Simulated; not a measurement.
# WF (doublet): the correlation ladder, def2-TZVPP, part 2 of 2

Gaussian basis; def2-TZVPP, core rule «outside noble gas», up to 5 orbitals frozen.

**5. CCSDT(Q) on ROHF**

File in.yaml:

```yaml
crystal:
  periodic: [false, false, false]
  atoms:
    - {symbol: W, position_ang: [0.000000, 0.000000, 0.000000]}
    - {symbol: F, position_ang: [0.000000, 0.000000, 1.827922]}
basis:
  gaussian: {orbitals: def2-TZVPP}
magnetization: {spin_polarized: false, initial_magnetization: 1}
correlation: {method: ccsdt_q, electrons: outside_noble_gas}
```

Started as:

```bash
dft run in.yaml --threads 2 --pin off --events-out ev --progress --plain --max-ram 16896MiB --backend cuda --devices 0, --max-vram 18GiB
```

The log of the run:

```text
Functional definition: HF
  name "HF"
  cite "Fock, Z. Phys. 61, 126 (1930) doi:10.1007/BF01340294"
  parent pbe
  exchange = exact_x
  correlation = 0
1056 factors; integrals over basis functions are off by at most 1.7e-7 eV
mean field evaluation 1: about -4508.3562 eV, gradient 3.0e1 eV
mean field evaluation 2: about -4508.3622 eV, gradient 3.0e1 eV
mean field evaluation 4: about -4510.4825 eV, gradient 3.0e0 eV
mean field evaluation 8: about -4510.5215 eV, gradient 3.1e-1 eV
mean field evaluation 16: about -4510.5229 eV, gradient 3.0e-6 eV
mean field evaluation 32: about -4510.9562 eV, gradient 3.7e-3 eV
mean field evaluation 64: about -4510.5228 eV, gradient 4.7e-2 eV
mean field evaluation 96: about -4510.1526 eV, gradient 2.8e-6 eV
mean field evaluation 128: about -4510.5492 eV, gradient 4.2e0 eV
mean field evaluation 160: about -4510.5104 eV, gradient 7.3e-1 eV
mean field evaluation 192: about -4510.9546 eV, gradient 1.7e-1 eV
mean field evaluation 224: about -4510.9171 eV, gradient 6.9e-2 eV
mean field evaluation 256: about -4510.8718 eV, gradient 2.7e-2 eV
mean field evaluation 288: about -4510.8544 eV, gradient 2.3e-1 eV
mean field evaluation 320: about -4510.9171 eV, gradient 2.6e-5 eV
mean field evaluation 352: about -4510.8714 eV, gradient 1.0e-1 eV
mean field evaluation 384: about -4510.8537 eV, gradient 2.0e-1 eV
mean field evaluation 416: about -4510.2668 eV, gradient 6.9e0 eV
mean field evaluation 448: about -4510.4241 eV, gradient 2.5e0 eV
mean field evaluation 480: about -4510.8537 eV, gradient 3.1e-2 eV
mean field evaluation 512: about -4510.1353 eV, gradient 7.7e-2 eV
mean field evaluation 544: about -4510.6637 eV, gradient 1.0e0 eV
mean field evaluation 576: about -4509.8042 eV, gradient 6.9e-1 eV
mean field evaluation 608: about -4509.1357 eV, gradient 3.0e0 eV
mean field evaluation 640: about -4507.6470 eV, gradient 7.8e0 eV
mean field evaluation 672: about -4505.8550 eV, gradient 3.1e0 eV
mean field evaluation 704: about -4508.0960 eV, gradient 6.1e-1 eV
mean field evaluation 736: about -4510.8538 eV, gradient 5.7e-4 eV
mean field evaluation 768: about -4510.8718 eV, gradient 6.3e-3 eV
mean field evaluation 800: about -4510.5229 eV, gradient 1.2e-2 eV
mean field evaluation 832: about -4510.1574 eV, gradient 8.7e-2 eV
mean field evaluation 864: about -4510.1229 eV, gradient 9.4e-1 eV
mean field evaluation 896: about -4510.1202 eV, gradient 1.4e0 eV
mean field evaluation 928: about -4509.0285 eV, gradient 7.1e-1 eV
mean field evaluation 960: about -4510.1526 eV, gradient 1.2e-4 eV
mean field evaluation 992: about -4509.3455 eV, gradient 7.5e-3 eV
mean field evaluation 1024: about -4509.3453 eV, gradient 5.7e-2 eV
mean field evaluation 1056: about -4507.7854 eV, gradient 1.5e-1 eV
mean field evaluation 1088: about -4507.7853 eV, gradient 4.1e-3 eV
mean field evaluation 1120: about -4510.1512 eV, gradient 5.5e-1 eV
mean field evaluation 1152: about -4510.5241 eV, gradient 2.6e-1 eV
mean field evaluation 1184: about -4510.8280 eV, gradient 1.8e0 eV
mean field evaluation 1216: about -4510.1411 eV, gradient 3.5e-1 eV
mean field evaluation 1248: about -4508.9372 eV, gradient 9.7e0 eV
mean field evaluation 1280: about -4506.6166 eV, gradient 2.1e0 eV
mean field evaluation 1312: about -4506.9257 eV, gradient 5.2e-2 eV
mean field evaluation 1344: about -4507.8671 eV, gradient 8.9e-1 eV
mean field evaluation 1376: about -4508.3303 eV, gradient 4.6e0 eV
mean field evaluation 1408: about -4508.3128 eV, gradient 4.7e0 eV
mean field evaluation 1440: about -4506.9835 eV, gradient 1.1e1 eV
mean field evaluation 1472: about -4507.7852 eV, gradient 1.6e-1 eV
mean field evaluation 1504: about -4510.8538 eV, gradient 7.3e-2 eV
mean field evaluation 1536: about -4510.3786 eV, gradient 6.5e0 eV
mean field evaluation 1568: about -4510.8718 eV, gradient 2.7e-2 eV
mean field evaluation 1600: about -4510.1269 eV, gradient 2.0e0 eV
mean field evaluation 1632: about -4510.1346 eV, gradient 8.7e-1 eV
mean field evaluation 1664: about -4509.1293 eV, gradient 1.0e1 eV
mean field evaluation 1696: about -4507.9205 eV, gradient 9.8e0 eV
mean field evaluation 1728: about -4508.8993 eV, gradient 7.5e-3 eV
mean field evaluation 1760: about -4509.2447 eV, gradient 1.5e0 eV
mean field evaluation 1792: about -4507.9678 eV, gradient 6.5e-1 eV
mean field evaluation 1824: about -4508.3292 eV, gradient 5.2e0 eV
mean field evaluation 1856: about -4508.5117 eV, gradient 3.0e0 eV
mean field evaluation 1888: about -4510.5025 eV, gradient 4.3e-1 eV
mean field evaluation 1920: about -4510.5229 eV, gradient 4.9e-3 eV
mean field evaluation 1952: about -4510.1073 eV, gradient 2.8e-1 eV
mean field evaluation 1984: about -4510.1577 eV, gradient 1.1e-2 eV
mean field evaluation 2016: about -4509.3440 eV, gradient 1.6e-1 eV
mean field evaluation 2048: about -4509.3455 eV, gradient 1.5e-2 eV
mean field evaluation 2080: about -4509.6928 eV, gradient 2.1e0 eV
mean field evaluation 2112: about -4509.3496 eV, gradient 5.7e0 eV
mean field evaluation 2144: about -4507.7748 eV, gradient 5.6e-3 eV
mean field evaluation 2176: about -4509.5970 eV, gradient 5.8e0 eV
mean field evaluation 2208: about -4510.5228 eV, gradient 1.3e-1 eV
mean field evaluation 2240: about -4510.5187 eV, gradient 1.4e-1 eV
mean field evaluation 2272: about -4510.5223 eV, gradient 1.9e-1 eV
mean field evaluation 2304: about -4510.8314 eV, gradient 9.0e-1 eV
mean field evaluation 2336: about -4509.7005 eV, gradient 1.3e0 eV
mean field evaluation 2368: about -4507.4186 eV, gradient 5.3e-3 eV
mean field evaluation 2400: about -4509.0481 eV, gradient 1.5e-4 eV
mean field evaluation 2432: about -4507.7827 eV, gradient 8.5e-1 eV
mean field evaluation 2464: about -4510.8538 eV, gradient 8.2e-2 eV
mean field evaluation 2496: about -4510.5146 eV, gradient 9.8e-1 eV
mean field evaluation 2528: about -4510.8283 eV, gradient 1.2e0 eV
mean field evaluation 2560: about -4510.0029 eV, gradient 1.1e1 eV
mean field evaluation 2592: about -4509.3454 eV, gradient 2.8e-2 eV
mean field evaluation 2624: about -4509.0481 eV, gradient 7.5e-4 eV
mean field evaluation 2656: about -4510.8538 eV, gradient 6.0e-6 eV
mean field -4510.95615736 eV, -165.7745811470 hartree, gradient 1.6e-6 eV, S^2 0.750000; 38 other end points of the search recorded, 0 dependent functions left out
[... 14 lines left out ...]
determinant -4510.95615736 eV, -165.7745811470 hartree, with singles and doubles -4521.89316164 eV, -166.1765086411 hartree
determinant -4510.91710503 eV, -165.7731460005 hartree, with singles and doubles -4521.88863641 eV, -166.1763423417 hartree
determinant -4510.87182323 eV, -165.7714819251 hartree, with singles and doubles -4521.81917780 eV, -166.1737897851 hartree
determinant -4510.85383943 eV, -165.7708210326 hartree, with singles and doubles -4521.83429031 eV, -166.1743451597 hartree
determinant -4510.52291403 eV, -165.7586597485 hartree, with singles and doubles -4521.79983704 eV, -166.1730790252 hartree
determinant -4510.52291403 eV, -165.7586597485 hartree, with singles and doubles -4521.79685404 eV, -166.1729694019 hartree
determinant -4510.15766032 eV, -165.7452369220 hartree, with singles and doubles -4521.28677356 eV, -166.1542242901 hartree
determinant -4510.15255676 eV, -165.7450493699 hartree, with singles and doubles -4521.21577099 eV, -166.1516149938 hartree
determinant -4510.13573484 eV, -165.7444311756 hartree, with singles and doubles -4520.92210638 eV, -166.1408230183 hartree
determinant -4510.10354689 eV, -165.7432482903 hartree, with singles and doubles -4521.09153144 eV, -166.1470492743 hartree
determinant -4509.84501209 eV, -165.7337473117 hartree, with singles and doubles -4520.59377163 eV, -166.1287569389 hartree
determinant -4509.34547302 eV, -165.7153895895 hartree, with singles and doubles -4520.27730304 eV, -166.1171269327 hartree
determinant -4509.19828540 eV, -165.7099805439 hartree, with singles and doubles -4520.03797417 eV, -166.1083317590 hartree
determinant -4509.04808610 eV, -165.7044608218 hartree, with singles and doubles -4520.33447575 eV, -166.1192279912 hartree
determinant -4508.89929476 eV, -165.6989928406 hartree, with singles and doubles -4520.20525895 eV, -166.1144793612 hartree
determinant -4508.09686959 eV, -165.6695042597 hartree, with singles and doubles -4519.05358337 eV, -166.0721560643 hartree
determinant -4507.78529041 eV, -165.6580539361 hartree, with singles and doubles -4518.87460006 eV, -166.0655785489 hartree
determinant -4507.77479996 eV, -165.6576684190 hartree, with singles and doubles -4518.87351919 eV, -166.0655388276 hartree
determinant -4510.95615736 eV, -165.7745811470 hartree, with singles and doubles -4521.86700362 eV, -166.1755473517 hartree
determinant -4510.91710503 eV, -165.7731460005 hartree, with singles and doubles -4521.87083976 eV, -166.1756883270 hartree
determinant -4510.87182323 eV, -165.7714819251 hartree, with singles and doubles -4521.78565130 eV, -166.1725577089 hartree
determinant -4510.85383943 eV, -165.7708210326 hartree, with singles and doubles -4521.81141179 eV, -166.1735043893 hartree
determinant -4510.52291403 eV, -165.7586597485 hartree, with singles and doubles -4521.77304201 eV, -166.1720943261 hartree
determinant -4510.52291403 eV, -165.7586597485 hartree, with singles and doubles -4521.77303938 eV, -166.1720942294 hartree
[... 1 line left out ...]
unrestricted determinant -4512.23404566 eV, -165.8215426759 hartree, S^2 2.5036
5 core orbitals not correlated: weight in the atoms' cores, before any rotation towards them, 0.972 or more for the frozen orbitals, at most 0.033 for the correlated occupied ones
[... 1 line left out ...]
second order -10.61726534 eV of doubles, -0.01995122 eV of singles
[... 380 lines left out ...]
the amplitudes didn't converge, or were refused; trying again from the screening CCSD amplitudes
[... 374 lines left out ...]
Error: not converged in 300 cycles: update norm 1.868e-6, energy change -3.385e-7 eV, smallest ratio of the change in the update to the step in singles and doubles: 2.0e-2
```

Run time: 4.1 min. Hardware: 1 × H100 (card shared with other runs) with 2 threads of AMD EPYC 7R13, shared host; peak host memory 1.8 GiB.

The run did not converge; it gives no energy for the table.

**6. Misses and costs**

No level here is safe as a reference; RCCSD(T) serves as a yardstick only. Rows without a time come out of other runs: HF, MP2 and CCSD of CCSD(T), CCSDT of CCSDT(Q).

Differences are taken before rounding.

```csv
method,energy from the lowest RHF (kcal/mol),from RCCSD(T) (kcal/mol),time
RHF,0.00,+263.67,
UHF,-29.47,+234.20,
RMP2,-244.40,+19.27,
UMP2,-259.22,+4.44,
RCCSD,-251.70,+11.97,
UCCSD,-271.57,-7.90,
RCCSD(T),-263.67,0,15 s
UCCSD(T),-286.14,-22.47,12 s
```

The program flags UCCSD(T) as in doubt (see the logs), so those rows may rest on another solution; read them beside their warnings.

With the free atoms at the same levels and basis (separate runs), the atomisation energy is 3.880 eV at RCCSD(T), 4.734 eV at UCCSD(T), 1.571 eV at RHF.

**7. What came out**

This closing draws on all 2 parts.

| quantity | value |
| --- | --- |
| RCCSD(T) below the RHF energy | -11.4337 eV |
| RMP2 from RCCSD(T) | +19.27 kcal/mol |
| UMP2 from RCCSD(T) | +4.44 kcal/mol |
| RCCSD from RCCSD(T) | +11.97 kcal/mol |
| UCCSD(T) from RCCSD(T) | -22.47 kcal/mol |
| T1 diagnostic | 0.058 |

What this shows: UCCSD(T) lands -22.47 kcal/mol from the yardstick (8.5 % of the correlation energy). Coupled cluster took another determinant than the lowest Hartree-Fock one. Warnings: spin contamination; coupled cluster took another determinant than the lowest; large T1 diagnostic.
